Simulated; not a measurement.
# AsH+ (doublet): the correlation ladder at distance As1–H2 = 2.426 Å, cc-pVTZ, part 2 of 2

Gaussian basis; cc-pVTZ, core rule «outside noble gas», up to 14 orbitals frozen. The steps go on from the part before.

## (11) CASSCF and MRCISD+Q, 5 electrons in 5 orbitals

in.yaml

```yaml
crystal:
  periodic: [false, false, false]
  atoms:
    - {symbol: As, position_ang: [0.000000, 0.000000, 0.000000]}
    - {symbol: H, position_ang: [0.000000, 0.000000, 2.426000]}
basis:
  gaussian: {orbitals: cc-pVTZ}
total_charge: 1
magnetization: {spin_polarized: false, initial_magnetization: 1}
correlation: {method: fic_mrcisd_q, electrons: outside_noble_gas, active_space: {window: {electrons: 5, orbitals: 5}, shells: [{species: As, l: s, shell: 4}, {species: As, l: p, shell: 4}, {species: H, l: s, shell: 1}]}}
```

Launch:

```console
$ dft run in.yaml --threads 1 --pin off --events-out ev --progress --plain --max-ram 2393MiB
```

Log, cut to the lines that bear on the results:

```text
Functional definition: HF
  name "HF"
  cite "Fock, Z. Phys. 61, 126 (1930) doi:10.1007/BF01340294"
  parent pbe
[...]
576 factors; integrals over basis functions are off by at most 1.4e-7 eV
[...]
mean field -60800.01490083 eV, -2234.3593358751 hartree, gradient 3.3e-6 eV, S^2 0.750000; 7 other end points of the search recorded, 0 dependent functions left out
reference -60800.01490083 eV, -2234.3593358751 hartree; 17, 16 occupied and 40, 41 virtual orbitals, 576 factors
state -60801.92363942 eV, -2234.4294807245 hartree
contracted CI cycle   1: correlation 0.00000000 eV, 0.0000000000 hartree, residual 9.71e0 eV
contracted CI cycle   2: correlation -1.71380732 eV, -0.0629812573 hartree, residual 1.84e0 eV
contracted CI cycle   3: correlation -1.77230900 eV, -0.0651311544 hartree, residual 4.29e-1 eV
contracted CI cycle   4: correlation -1.77539033 eV, -0.0652443912 hartree, residual 1.08e-1 eV
contracted CI cycle   5: correlation -1.77558754 eV, -0.0652516384 hartree, residual 2.97e-2 eV
contracted CI cycle   6: correlation -1.77560174 eV, -0.0652521603 hartree, residual 7.91e-3 eV
contracted CI cycle   7: correlation -1.77560267 eV, -0.0652521947 hartree, residual 2.28e-3 eV
contracted CI cycle   8: correlation -1.77560275 eV, -0.0652521974 hartree, residual 6.47e-4 eV
state -60801.92363942 eV, -2234.4294807245 hartree; corrected -60803.77450601 eV, -2234.4974988171 hartree
Total energy: -60803.77450601 eV, -2234.4974988171 hartree
Checks for a lower state left out: starts, orbital_swaps
```

Wall time 1.8 s (1 thread of Arm Neoverse V2, shared host).

From the report: 24 determinants; active occupations 1.97, 1.72, 1.00, 0.27, 0.04.

## (12) CASSCF and NEVPT2, 5 electrons in 5 orbitals

in.yaml

```yaml
crystal:
  periodic: [false, false, false]
  atoms:
    - {symbol: As, position_ang: [0.000000, 0.000000, 0.000000]}
    - {symbol: H, position_ang: [0.000000, 0.000000, 2.426000]}
basis:
  gaussian: {orbitals: cc-pVTZ}
total_charge: 1
magnetization: {spin_polarized: false, initial_magnetization: 1}
correlation: {method: sc_nevpt2, electrons: outside_noble_gas, active_space: {window: {electrons: 5, orbitals: 5}, shells: [{species: As, l: s, shell: 4}, {species: As, l: p, shell: 4}, {species: H, l: s, shell: 1}]}}
```

Same command.

Log, cut to the lines that bear on the results:

```text
Functional definition: HF
  name "HF"
  cite "Fock, Z. Phys. 61, 126 (1930) doi:10.1007/BF01340294"
  parent pbe
[...]
576 factors; integrals over basis functions are off by at most 1.4e-7 eV
[...]
mean field -60800.01490083 eV, -2234.3593358751 hartree, gradient 3.3e-6 eV, S^2 0.750000; 7 other end points of the search recorded, 0 dependent functions left out
reference -60800.01490083 eV, -2234.3593358751 hartree; 17, 16 occupied and 40, 41 virtual orbitals, 576 factors
state -60801.92363942 eV, -2234.4294807245 hartree
state -60801.92363942 eV, -2234.4294807245 hartree; corrected -60803.34475147 eV, -2234.4817056291 hartree
Total energy: -60803.34475147 eV, -2234.4817056291 hartree
Checks for a lower state left out: starts, orbital_swaps
```

Run time: 1.5 s. Hardware: 1 thread of Arm Neoverse V2, shared host.

From the report: 24 determinants; active occupations 1.97, 1.72, 1.00, 0.27, 0.04.

## (13) Full CI

in.yaml

```yaml
crystal:
  periodic: [false, false, false]
  atoms:
    - {symbol: As, position_ang: [0.000000, 0.000000, 0.000000]}
    - {symbol: H, position_ang: [0.000000, 0.000000, 2.426000]}
basis:
  gaussian: {orbitals: cc-pVTZ}
total_charge: 1
magnetization: {spin_polarized: false, initial_magnetization: 1}
correlation: {method: fci, electrons: outside_noble_gas}
```

Launched as before.

Log, cut to the lines that bear on the results:

```text
Functional definition: HF
  name "HF"
  cite "Fock, Z. Phys. 61, 126 (1930) doi:10.1007/BF01340294"
  parent pbe
[...]
576 factors; integrals over basis functions are off by at most 1.4e-7 eV
[...]
mean field -60800.01490083 eV, -2234.3593358751 hartree, gradient 3.3e-6 eV, S^2 0.750000; 7 other end points of the search recorded, 0 dependent functions left out
determinant -60800.01490083 eV, -2234.3593358751 hartree, with singles and doubles -60803.65333993 eV, -2234.4930460461 hartree
determinant -60798.32824979 eV, -2234.2973525928 hartree, with singles and doubles -60801.15663599 eV, -2234.4012938683 hartree
unrestricted determinant -60801.13040838 eV, -2234.4003300214 hartree, S^2 1.5048
14 core orbitals not correlated: weight in the atoms' cores, before any rotation towards them, 1.000 or more for the frozen orbitals, at most 0.000 for the correlated occupied ones
reference -60800.01490083 eV, -2234.3593358751 hartree; 3, 2 occupied and 40, 41 virtual orbitals, 576 factors
state -60803.78509259 eV, -2234.4978878670 hartree
Total energy: -60803.78509259 eV, -2234.4978878670 hartree
```

Wall time 40 s (1 thread of Arm Neoverse V2, shared host); peak memory 0.43 GiB.

From the report: 2,785,730 determinants, symmetry B1.

## (14) Natural occupations

Natural occupations of the FCI state about the gap (report; correlated orbitals 1 to 10): 1.934, 1.729, 0.987, 0.250, 0.039, 0.012, 0.011, 0.008, 0.008, 0.006. The count of effectively unpaired electrons, Σ n²(2 − n)², is 1.44; a single determinant of this spin has 1.

## (15) The ladder

The yardstick is full CI for this spin, exact in this basis with these frozen cores. Rows without a time come out of other runs: HF, MP2 and CCSD of CCSD(T), CCSDT of CCSDT(Q), CASSCF and MRCISD of the multireference runs. The times of RCCSD(T), UCCSD(T) include forces.

Differences are taken before rounding.

| method | energy from the lowest RHF (meV) | from FCI (meV) | time |
| --- | --- | --- | --- |
| RHF | 0.0 | +3770.2 |  |
| UHF | -1115.5 | +2654.7 |  |
| RMP2 | -2642.7 | +1127.5 |  |
| UMP2 | -2773.8 | +996.4 |  |
| CISD | -3414.9 | +355.3 | 1.6 s |
| RCCSD | -3582.3 | +187.9 |  |
| UCCSD | -3568.5 | +201.7 |  |
| RCCSD(T) | -3731.8 | +38.4 | 6 s |
| UCCSD(T) | -3694.1 | +76.1 | 12 s |
| BCCD(T) | -3728.5 | +41.7 | 4.7 s |
| RCCSDT | -3763.0 | +7.1 |  |
| UCCSDT | -3764.9 | +5.3 |  |
| RCCSDT(Q) | -3769.6 | +0.5 | 14 s |
| UCCSDT(Q) | -3771.5 | -1.3 | 18 s |
| CASSCF pair | -1504.0 | +2266.2 |  |
| NEVPT2 pair | -3263.7 | +506.5 | 2.5 s |
| CASSCF valence | -1908.7 | +1861.5 |  |
| NEVPT2 valence | -3329.9 | +440.3 | 1.5 s |
| MRCISD valence | -3684.3 | +85.9 |  |
| MRCISD+Q valence | -3759.6 | +10.6 | 1.8 s |
| FCI | -3770.2 | 0 | 40 s |

Among the levels timed on like hardware and quicker than the yardstick, those that no quicker one beats, quickest first: NEVPT2 valence (1.5 s, +440.3 meV); CISD (1.6 s, +355.3 meV); MRCISD+Q valence (1.8 s, +10.6 meV); RCCSDT(Q) (14 s, +0.5 meV).

Not comparable, so not listed: CASSCF and MRCISD+Q, 3 electrons in 3 orbitals (they don't share determinant, frozen orbitals or solution with the rows shown, or repeat one).

## (16) Results

What follows sums up all 2 parts.

| quantity | value |
| --- | --- |
| FCI below the RHF energy | -3.7702 eV |
| RMP2 from FCI | +1127.5 meV |
| UMP2 from FCI | +996.4 meV |
| RCCSD from FCI | +187.9 meV |
| RCCSD(T) from FCI | +38.4 meV |
| UCCSD(T) from FCI | +76.1 meV |
| RCCSDT(Q) from FCI | +0.5 meV |
| UCCSDT(Q) from FCI | -1.3 meV |
| NEVPT2 pair from FCI | +506.5 meV |
| NEVPT2 valence from FCI | +440.3 meV |
| MRCISD+Q valence from FCI | +10.6 meV |
| levels within 1 kcal/mol (43 meV) | RCCSD(T), BCCD(T), RCCSDT, UCCSDT, RCCSDT(Q), UCCSDT(Q), MRCISD+Q valence |
| T1 diagnostic | 0.045 |
| effectively unpaired electrons | 1.44 |

What this shows: RCCSD(T) misses by +38.4 meV, 1.0 % of the correlation energy. CCSD(T) misses by +38.4 meV on the restricted determinant and by +76.1 meV on the unrestricted one; the two need not hold the same state or core. The occupations show some static correlation. Of the multireference levels listed MRCISD+Q valence comes nearest in total energy (+10.6 meV), which doesn't show that its space is the better one. These misses are within one basis, not against nature; the frozen cores of restricted and unrestricted runs differ, which can shift their rows.

For cost: RCCSDT(Q) gets within 0.5 meV in 14 s, where FCI took 40 s; the quickest level in the cost chart, NEVPT2 valence, takes 1.5 s and misses by 440.3 meV.
